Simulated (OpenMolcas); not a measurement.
# Ir²⁺ among point charges: CASSCF and CASPT2 levels and susceptibility, part 2 of 2

How does a field of 6 point charges split the states of Ir²⁺, and what χT follows?

OpenMolcas 26.06; ANO-RCC-VTZP, DKH2, active space 7 electrons in 5 orbitals (5d), orbitals: per spin and parity. Surroundings: 6 point charges of -1.5 e arranged as an octahedron (Oh), 2.04 Å from the ion.

### Step 5. State interaction with spin-orbit coupling

File a.inp:

```
&RASSI
NrOfJobIphs=2 10 40
1 2 3 4 5 6 7 8 9 10
1 2 3 4 5 6 7 8 9 10 11 12 13 14 15 16 17 18 19 20 21 22 23 24 25 26 27
28 29 30 31 32 33 34 35 36 37 38 39 40
IphNames
JOB001
JOB002
EJob
SpinOrbit
DIPRint=1.0
SOCoupling=1000.0
Subsets=2
Property=9
'ANGMOM' 1 'ANGMOM' 2 'ANGMOM' 3 'MLTPL  1' 1 'MLTPL  1' 2 'MLTPL  1' 3
'AMFI' 1 'AMFI' 2 'AMFI' 3
SOProperty=3
'ANGMOM' 1 'ANGMOM' 2 'ANGMOM' 3
```

The log of the run:

```text
SPIN-FREE ENERGIES:
  (Shifted by EMIN (a.u.) =     -17814.5225324426)

 SF State       Relative EMIN(au)   Rel lowest level(eV)    D:o, cm**(-1)      L_eff

     1             0.0000000000        0.0000000000              0.0000         2.9
     2             0.0000000000        0.0000000000              0.0000         2.9
     3             0.0000000000        0.0000000000              0.0000         2.9
    11             0.0302286731        0.8225640989           6634.4269         3.9
    12             0.0302286731        0.8225640989           6634.4269         3.9
     6             0.0433583209        1.1798400171           9516.0515         3.0
     4             0.0433583209        1.1798400171           9516.0515         3.0
     5             0.0433583209        1.1798400171           9516.0515         3.0
    13             0.0649394532        1.7670925442          14252.5626         4.4
    14             0.0649394532        1.7670925442          14252.5626         4.4
    15             0.0649394539        1.7670925621          14252.5627         4.4
    16             0.0699168608        1.9025347046          15344.9773         3.7
    17             0.0699168608        1.9025347046          15344.9773         3.7
    18             0.0699168608        1.9025347046          15344.9773         3.7
    19             0.0876433481        2.3848969969          19235.4915         2.7
    20             0.0876433481        2.3848969969          19235.4915         2.7
    21             0.0876433505        2.3848970636          19235.4921         2.7
     7             0.0931556545        2.5348944966          20445.3029         1.1
     8             0.0931556545        2.5348944966          20445.3029         1.1
     9             0.0931556545        2.5348944966          20445.3029         1.1
    10             0.0936804532        2.5491749951          20560.4829         3.0
    22             0.1004763158        2.7340998384          22052.0024         4.0
    23             0.1112618707        3.0275897368          24419.1580         4.5
    24             0.1112618707        3.0275897368          24419.1580         4.5
    25             0.1112618707        3.0275897368          24419.1580         4.5
    26             0.1152852440        3.1370713035          25302.1864         4.5
    27             0.1152852440        3.1370713035          25302.1864         4.5
    28             0.1152852440        3.1370713035          25302.1864         4.5
    29             0.1218321767        3.3152224178          26739.0721         3.9
    30             0.1218321767        3.3152224178          26739.0721         3.9
    31             0.1378015213        3.7497704225          30243.9381         3.0
    32             0.1378015223        3.7497704480          30243.9383         3.0
    33             0.1378015223        3.7497704480          30243.9383         3.0
    34             0.1453693915        3.9557026598          31904.8936         4.2
    35             0.1453693915        3.9557026598          31904.8936         4.2
    36             0.1453693922        3.9557026802          31904.8938         4.2
    37             0.1547638629        4.2113392501          33966.7418         3.6
    38             0.1547638629        4.2113392501          33966.7418         3.6
    39             0.1603905929        4.3644503734          35201.6662         2.9
    40             0.1603905929        4.3644503734          35201.6662         2.9
Eigenvalues of complex Hamiltonian:
   -----------------------------------
  (Shifted by EMIN (a.u.) =     -17814.5225324426)

 SO State       Relative EMIN(au)   Rel lowest level(eV)    D:o, cm**(-1)     J-value

     1            -0.0292993722        0.0000000000              0.0000         3.5
     2            -0.0292993722        0.0000000000              0.0000         3.5
     3            -0.0248768565        0.1203427847            970.6300         3.7
     4            -0.0248768564        0.1203427857            970.6300         2.9
     5            -0.0248768564        0.1203427857            970.6300         2.9
     6            -0.0248768565        0.1203427847            970.6300         3.7
     7            -0.0143900780        0.4057025646           3272.2119         2.8
     8            -0.0143900780        0.4057025646           3272.2119         2.8
     9            -0.0143900780        0.4057025632           3272.2118         3.4
    10            -0.0143900780        0.4057025632           3272.2118         3.4
    11             0.0066091129        0.9771196572           7881.0015         2.4
    12             0.0066091129        0.9771196572           7881.0015         2.4
    13             0.0231132297        1.4262195560          11503.2365         2.9
    14             0.0231132297        1.4262195560          11503.2365         2.9
    15             0.0231132298        1.4262195591          11503.2365         2.5
    16             0.0231132298        1.4262195591          11503.2365         2.5
    17             0.0288729856        1.5829504967          12767.3568         3.2
    18             0.0288729856        1.5829504967          12767.3568         3.2
    19             0.0288729858        1.5829505036          12767.3568         2.8
    20             0.0288729858        1.5829505036          12767.3568         2.8
    21             0.0358490916        1.7727800140          14298.4351         2.9
    22             0.0358490916        1.7727800140          14298.4351         2.9
    23             0.0409213253        1.9108025241          15411.6617         2.4
    24             0.0409213253        1.9108025241          15411.6617         2.4
    25             0.0427721017        1.9611647155          15817.8602         2.6
    26             0.0427721017        1.9611647155          15817.8602         2.6
    27             0.0427721017        1.9611647147          15817.8602         2.6
    28             0.0427721017        1.9611647147          15817.8602         2.6
    29             0.0547654024        2.2875190532          18450.0854         2.1
    30             0.0547654024        2.2875190532          18450.0854         2.1
    31             0.0547654037        2.2875190869          18450.0857         2.3
    32             0.0547654037        2.2875190869          18450.0857         2.3
    33             0.0573513479        2.3578862153          19017.6349         4.0
    34             0.0573513479        2.3578862153          19017.6349         4.0
    35             0.0573513484        2.3578862272          19017.6350         2.8
    36             0.0573513484        2.3578862272          19017.6350         2.8
    37             0.0696296413        2.6919955971          21712.4088         3.9
    38             0.0696296413        2.6919955971          21712.4088         3.9
    39             0.0697166490        2.6943631978          21731.5048         2.4
    40             0.0697166490        2.6943631978          21731.5048         2.4
    41             0.0781198832        2.9230268486          23575.8015         2.3
Weights of the five most important spin-orbit-free states for each spin-orbit state.

 SO State  Total energy (au)           Spin-free states, spin, and weights
 -------------------------------------------------------------------------------------------------------
    1        -0.029299       1 1.5  0.3021    3 1.5  0.3021    2 1.5  0.3021   22 0.5  0.0348    4 1.5  0.0102
    2        -0.029299       1 1.5  0.3021    3 1.5  0.3021    2 1.5  0.3021   22 0.5  0.0348    4 1.5  0.0102
    3        -0.024877       3 1.5  0.2547    2 1.5  0.2315    1 1.5  0.2310   11 0.5  0.0993    4 1.5  0.0706
    4        -0.024877       1 1.5  0.2472    2 1.5  0.2465    3 1.5  0.2235   12 0.5  0.0993    5 1.5  0.0646
    5        -0.024877       1 1.5  0.2472    2 1.5  0.2463    3 1.5  0.2237   12 0.5  0.0995    5 1.5  0.0647
    6        -0.024877       3 1.5  0.2543    2 1.5  0.2319    1 1.5  0.2309   11 0.5  0.0995    4 1.5  0.0707
    7        -0.014390       2 1.5  0.2550    3 1.5  0.2472    1 1.5  0.1272   12 0.5  0.1111    4 1.5  0.0759
    8        -0.014390       2 1.5  0.2548    3 1.5  0.2475    1 1.5  0.1272   12 0.5  0.1112    4 1.5  0.0759
    9        -0.014390       1 1.5  0.2924    3 1.5  0.1725    2 1.5  0.1646   11 0.5  0.1111    6 1.5  0.0621
   10        -0.014390       1 1.5  0.2925    3 1.5  0.1722    2 1.5  0.1649   11 0.5  0.1112    6 1.5  0.0620
   11         0.006609       2 1.5  0.3114    1 1.5  0.3114    3 1.5  0.3114    6 1.5  0.0136    4 1.5  0.0136
   12         0.006609       2 1.5  0.3114    1 1.5  0.3114    3 1.5  0.3114    6 1.5  0.0136    4 1.5  0.0136
```

Time for these steps: 15 s (1 thread of Intel Xeon Platinum 8375C at 2.90GHz (Ice Lake), shared host).

States without spin-orbit coupling:

| state | degeneracy | E (cm-1) | free-ion L (%) |
| --- | --- | --- | --- |
| 4T1 | 3 | 0 | F (95) |
| 2E | 2 | 6634 | G (48) |
| 4T2 | 3 | 9516 | F (100) |
| 2T1 | 3 | 14253 | G (55) |
| 2T2 | 3 | 15345 | G (68) |
| 2T1 | 3 | 19235 | P (65) |
| 4T1 | 3 | 20445 | P (95) |
| 4A2 | 1 | 20560 | F (100) |
| 2A1 | 1 | 22052 | G (100) |
| 2T2 | 3 | 24419 | H (64) |
| 2T1 | 3 | 25302 | H (67) |
| 2E | 2 | 26739 | H (54) |
| 2T2 | 3 | 30244 | D (72) |
| 2T1 | 3 | 31905 | H (54) |
| 2E | 2 | 33967 | G (51) |
| 2T2 | 3 | 35202 | F (90) |
| 2A2 | 1 | 37977 | F (100) |
| 2T1 | 3 | 39840 | F (65) |
| 2E | 2 | 54634 | D (98) |
| 2T2 | 3 | 56962 | D (87) |

With spin-orbit coupling:

```csv
E (cm-1),Degeneracy,Label,2S+1,g
0.0,2,Γ6,4,4.81 4.81 4.81
970.6,4,Γ8,4,
3272,4,Γ8,4,
7881,2,Γ7,4,0.07 0.07 0.07
11503,4,Γ8,4,
12767,4,Γ8,2,
14298,2,Γ6,4,2.80 2.80 2.80
15412,2,Γ7,4,1.20 1.20 1.20
15818,4,Γ8,4,
18450,4,Γ8,2,
19018,4,Γ8,2,
21712,2,Γ6,2,1.52 1.52 1.52
21732,2,Γ7,4,1.44 1.44 1.44
23576,4,Γ8,4,
24115,2,Γ6,2,1.16 1.16 1.16
25130,4,Γ8,2,
25775,2,Γ7,2,0.39 0.39 0.39
26004,4,Γ8,4,
27041,2,Γ6,2,2.34 2.34 2.34
29360,4,Γ8,2,
30614,2,Γ7,2,1.55 1.55 1.55
31112,4,Γ8,2,
31532,2,Γ6,2,1.62 1.62 1.62
33593,4,Γ8,2,
```

Principal g values are given for doublets only; a zero marks a field direction without first-order Zeeman splitting.

Powder χT (cm³ K/mol): 2.17 at 2 K, 2.18 at 5 K, 2.20 at 10 K, 2.24 at 20 K, 2.34 at 50 K, 2.51 at 100 K, 2.69 at 150 K, 2.86 at 200 K, 3.03 at 250 K, 3.18 at 300 K.

A ligand-field fit to the states below 45000 cm-1 gives 10Dq = 10107 cm-1, B = 802 cm-1 and C = 3306 cm-1 (C/B = 4.12), with a deviation of 335 cm-1.

Orbitals of the lowest block (energies include the constant potential of the surroundings):

| shell | space | energy (hartree) | mean occupation | ⟨r²⟩ (bohr²) |
| --- | --- | --- | --- | --- |
| 1s | inactive | -2804.6034 | 2.000 | 0.000388 |
| 2s | inactive | -495.0510 | 2.000 | 0.00633 |
| 2p | inactive | -431.9190 | 6.000 | 0.00529 |
| 3s | inactive | -116.9614 | 2.000 | 0.0413 |
| 3p | inactive | -98.0561 | 6.000 | 0.0421 |
| 3d | inactive | -76.2370 | 10.000 | 0.0352 |
| 4s | inactive | -24.9358 | 2.000 | 0.203 |
| 4p | inactive | -18.5893 | 6.000 | 0.229 |
| 4d | inactive | -10.4426 | 10.000 | 0.264 |
| 4f | inactive | -1.3807 | 14.000 | 0.343 |
| 5s | inactive | -2.5761 | 2.000 | 1.11 |
| 5p | inactive | -0.8233 | 6.000 | 1.47 |
| 5d | RAS2 |  | 7.000 | 3.20 |

### Step 6. CASPT2: IPEA 0.25, imaginary shift 0.1 (closed shells correlated: 5s 5p)

File a.inp:

```
>>> COPY JOB001 $Project.JobIph
&CASPT2
Multistate=10 1 2 3 4 5 6 7 8 9 10
NoMult
Frozen=14 16
IPEA=0.25
Imaginary=0.1
MaxIter=60
WThr=0.0 0.3 0.05
PrWF=0.5
NoMix
>>> COPY JOB002 $Project.JobIph
&CASPT2
Multistate=40 1 2 3 4 5 6 7 8 9 10 11 12 13 14 15 16 17 18 19 20 21 22
23 24 25 26 27 28 29 30 31 32 33 34 35 36 37 38 39 40
NoMult
Frozen=14 16
IPEA=0.25
Imaginary=0.1
MaxIter=60
WThr=0.0 0.3 0.05
PrWF=0.5
NoMix
```

The log of the run:

```text
Orbital specifications:
      -----------------------

      Symmetry species                           1   2
                                                ag  au
      Frozen orbitals                           14  16
      Inactive orbitals                          1   3
      Active orbitals                            5   0
      Secondary orbitals                        22  23
      Deleted orbitals                           0   0
      Number of basis functions                 42  42
Type of calculation                        SS-CASPT2
      Fock operator                              state-specific
      IPEA shift                                 0.25
      Real shift                                 0.00
      Imaginary shift                            0.10
      The input orbitals will be transformed to quasi-canonical
Reference energy:      -17814.5225324426
      E2 (Non-variational):      -0.3943536881
      Shift correction:          -0.0002873600
      E2 (Variational):          -0.3946410481
      Total energy:          -17814.9171734907
      Residual norm:              0.0000002524
      Reference weight:           0.92549
      Contributions to the CASPT2 correlation energy
      Active & Virtual Only:         -0.1474665917
      One Inactive Excited:          -0.1708496747
      Two Inactive Excited:          -0.0760374217
Reference energy:      -17814.5225324426
      E2 (Non-variational):      -0.3943788232
      Shift correction:          -0.0002860641
      E2 (Variational):          -0.3946648873
      Total energy:          -17814.9171973299
      Residual norm:              0.0000002555
      Reference weight:           0.92550
      Contributions to the CASPT2 correlation energy
      Active & Virtual Only:         -0.1474877714
      One Inactive Excited:          -0.1708592228
      Two Inactive Excited:          -0.0760318290
::    CASPT2 Root  1     Total energy: -17814.91717349
::    CASPT2 Root  2     Total energy: -17814.91719733
::    CASPT2 Root  3     Total energy: -17814.91721045
::    CASPT2 Root  4     Total energy: -17814.86907538
::    CASPT2 Root  5     Total energy: -17814.86906866
::    CASPT2 Root  6     Total energy: -17814.86908331
::    CASPT2 Root  7     Total energy: -17814.83649053
::    CASPT2 Root  8     Total energy: -17814.83649778
::    CASPT2 Root  9     Total energy: -17814.83648967
::    CASPT2 Root 10     Total energy: -17814.81546696
Orbital specifications:
      -----------------------

      Symmetry species                           1   2
                                                ag  au
      Frozen orbitals                           14  16
      Inactive orbitals                          1   3
      Active orbitals                            5   0
      Secondary orbitals                        22  23
      Deleted orbitals                           0   0
      Number of basis functions                 42  42
Type of calculation                        SS-CASPT2
      Fock operator                              state-specific
      IPEA shift                                 0.25
      Real shift                                 0.00
      Imaginary shift                            0.10
      The input orbitals will be transformed to quasi-canonical
Reference energy:      -17814.4923037695
      E2 (Non-variational):      -0.4022701378
      Shift correction:          -0.0002519683
      E2 (Variational):          -0.4025221061
      Total energy:          -17814.8948258756
      Residual norm:              0.0000000685
      Reference weight:           0.92444
      Contributions to the CASPT2 correlation energy
      Active & Virtual Only:         -0.1549247061
      One Inactive Excited:          -0.1694146127
      Two Inactive Excited:          -0.0779308190
Reference energy:      -17814.4923037693
      E2 (Non-variational):      -0.4022572653
      Shift correction:          -0.0002518438
      E2 (Variational):          -0.4025091090
      Total energy:          -17814.8948128783
      Residual norm:              0.0000000573
      Reference weight:           0.92445
      Contributions to the CASPT2 correlation energy
      Active & Virtual Only:         -0.1549201746
      One Inactive Excited:          -0.1694067272
      Two Inactive Excited:          -0.0779303634
::    CASPT2 Root  1     Total energy: -17814.89482588
::    CASPT2 Root  2     Total energy: -17814.89481288
::    CASPT2 Root  3     Total energy: -17814.86030855
::    CASPT2 Root  4     Total energy: -17814.86030915
::    CASPT2 Root  5     Total energy: -17814.86024783
::    CASPT2 Root  6     Total energy: -17814.85372211
::    CASPT2 Root  7     Total energy: -17814.85407980
::    CASPT2 Root  8     Total energy: -17814.85407770
::    CASPT2 Root  9     Total energy: -17814.84402608
::    CASPT2 Root 10     Total energy: -17814.84402607
::    CASPT2 Root 11     Total energy: -17814.84402170
::    CASPT2 Root 12     Total energy: -17814.82271346
::    CASPT2 Root 13     Total energy: -17814.81321571
::    CASPT2 Root 14     Total energy: -17814.81328579
::    CASPT2 Root 15     Total energy: -17814.81328376
::    CASPT2 Root 16     Total energy: -17814.80813738
::    CASPT2 Root 17     Total energy: -17814.80820376
::    CASPT2 Root 18     Total energy: -17814.80783429
::    CASPT2 Root 19     Total energy: -17814.80497878
::    CASPT2 Root 20     Total energy: -17814.80511442
::    CASPT2 Root 21     Total energy: -17814.79221856
::    CASPT2 Root 22     Total energy: -17814.79226775
::    CASPT2 Root 23     Total energy: -17814.79226742
::    CASPT2 Root 24     Total energy: -17814.78110189
::    CASPT2 Root 25     Total energy: -17814.78111380
::    CASPT2 Root 26     Total energy: -17814.78110114
::    CASPT2 Root 27     Total energy: -17814.76683936
::    CASPT2 Root 28     Total energy: -17814.76710377
::    CASPT2 Root 29     Total energy: -17814.78349039
::    CASPT2 Root 30     Total energy: -17814.78349035
```

This run: 11 s of run time, 1 thread of Intel Xeon Platinum 8375C at 2.90GHz (Ice Lake), shared host.

SS-CASPT2: lowest energy less the reference's lowest, -0.3947 hartree; reference weights 0.914 to 0.932.

Spin-free states, with their symmetry labels:

| state | degeneracy | E (cm-1) | free-ion L (%) |
| --- | --- | --- | --- |
| 4T1 | 3 | 0 | F (95) |
| 2E | 2 | 4911 | G (48) |
| 4T2 | 3 | 10561 | F (100) |
| 2T1 | 3 | 12489 | G (55) |
| 2T2 | 3 | 13878 | G (68) |
| 2T1 | 3 | 16059 | P (65) |
| 4T1 | 3 | 17712 | P (95) |
| 2A1 | 1 | 20736 | G (100) |
| 4A2 | 1 | 22326 | F (100) |
| 2T2 | 3 | 22810 | H (64) |
| 2T1 | 3 | 23952 | H (67) |
| 2E | 2 | 24613 | H (54) |
| 2T2 | 3 | 27422 | D (72) |
| 2T2 | 3 | 29341 | F (90) |
| 2T1 | 3 | 29868 | H (54) |
| 2A2 | 1 | 32582 | F (100) |
| 2E | 2 | 32970 | G (51) |
| 2T1 | 3 | 36072 | F (65) |
| 2E | 2 | 46765 | D (98) |
| 2T2 | 3 | 49904 | D (87) |

With spin-orbit coupling:

```
E (cm-1)  Degeneracy  Label  2S+1               g
       0           2     Γ6     4  4.78 4.78 4.78
     830           4     Γ8     4                
    3080           4     Γ8     4                
    7920           2     Γ7     4  0.23 0.23 0.23
   11140           4     Γ8     2                
   11900           4     Γ8     2                
   14990           2     Γ6     4  2.66 2.66 2.66
   15390           2     Γ7     4  0.55 0.55 0.55
   15750           4     Γ8     4                
   16530           4     Γ8     2                
   17830           4     Γ8     2                
   19900           2     Γ7     4  1.06 1.06 1.06
   20240           2     Γ6     2  1.01 1.01 1.01
   21390           4     Γ8     4                
   21550           2     Γ6     2  0.42 0.42 0.42
   23970           4     Γ8     2                
   24210           2     Γ7     2  0.01 0.01 0.01
   25220           2     Γ6     2  2.42 2.42 2.42
   25500           4     Γ8     4                
   27540           4     Γ8     2                
   28850           2     Γ7     2  1.50 1.50 1.50
   29660           4     Γ8     2                
   29970           2     Γ6     2  1.05 1.05 1.05
   31670           4     Γ8     2
```

Powder χT (cm³ K/mol): 2.15 at 2 K, 2.16 at 5 K, 2.18 at 10 K, 2.22 at 20 K, 2.33 at 50 K, 2.52 at 100 K, 2.70 at 150 K, 2.88 at 200 K, 3.05 at 250 K, 3.20 at 300 K.

A ligand-field fit to the states below 45000 cm-1 gives 10Dq = 10492 cm-1, B = 564 cm-1 and C = 3110 cm-1 (C/B = 5.51), with a deviation of 511 cm-1.

### Step 7. The methods side by side

A. CASSCF
B. SS-CASPT2, IPEA 0.25, imaginary shift 0.1 (closed shells correlated: 5s 5p)

| method | ground state | first state of that spin (cm-1) | first gap with spin-orbit (cm-1) | χT at 300 K |
| --- | --- | --- | --- | --- |
| A | 4T1 | 4T2 9516 | 970.6 | 3.18 |
| B | 4T1 | 4T2 10560 | 832.3 | 3.20 |

### Step 8. Summary of results

The summary covers parts 1 to 2.

| quantity | value |
| --- | --- |
| method | SS-CASPT2, IPEA 0.25, imaginary shift 0.1 (closed shells correlated: 5s 5p) |
| spin-free ground state | 4T1, 3-fold in its orbital part |
| first state of the same spin within the active space | 4T2 at 10600 cm⁻¹ |
| lowest level | 2-fold Γ6, g = 4.78, 4.78, 4.78 |
| next level | 832.3 cm⁻¹ |
| χT at 300 K | 3.20 cm³ K/mol |
| effective moment at 300 K | 5.06 μB |

Cost by method:

| method | time of its own steps | time with the reference |
| --- | --- | --- |
| A. CASSCF | 15 s | 15 s |
| B. SS-CASPT2, IPEA 0.25, imaginary shift 0.1, +5s 5p | 11 s | 26 s |

Times are of one thread on a shared host.

In words: The spin-free ground state (4T1) comes to 95 % from free-ion F terms and keeps the highest spin of the shell. χT at 300 K is 3.20, against 1.88 cm³ K/mol for the spin alone, so orbital moment adds to it. An active space of the d shell alone favours high spin; real ions in strong fields can be low spin. A ligand-field fit to the states below 45000 cm-1 gives 10Dq = 10492 cm-1, B = 564 cm-1 and C = 3110 cm-1 (C/B = 5.51), with a deviation of 511 cm-1. CASPT2 does not keep the components of a term degenerate, and the means are used. The field of point charges can differ much from that of real complexes. With metal d orbitals alone active, the gaps between spin states are rough; where two lie within a few thousand cm-1, their order is open. Point charges carry no covalency, so the field is a model and not that of real ligands.
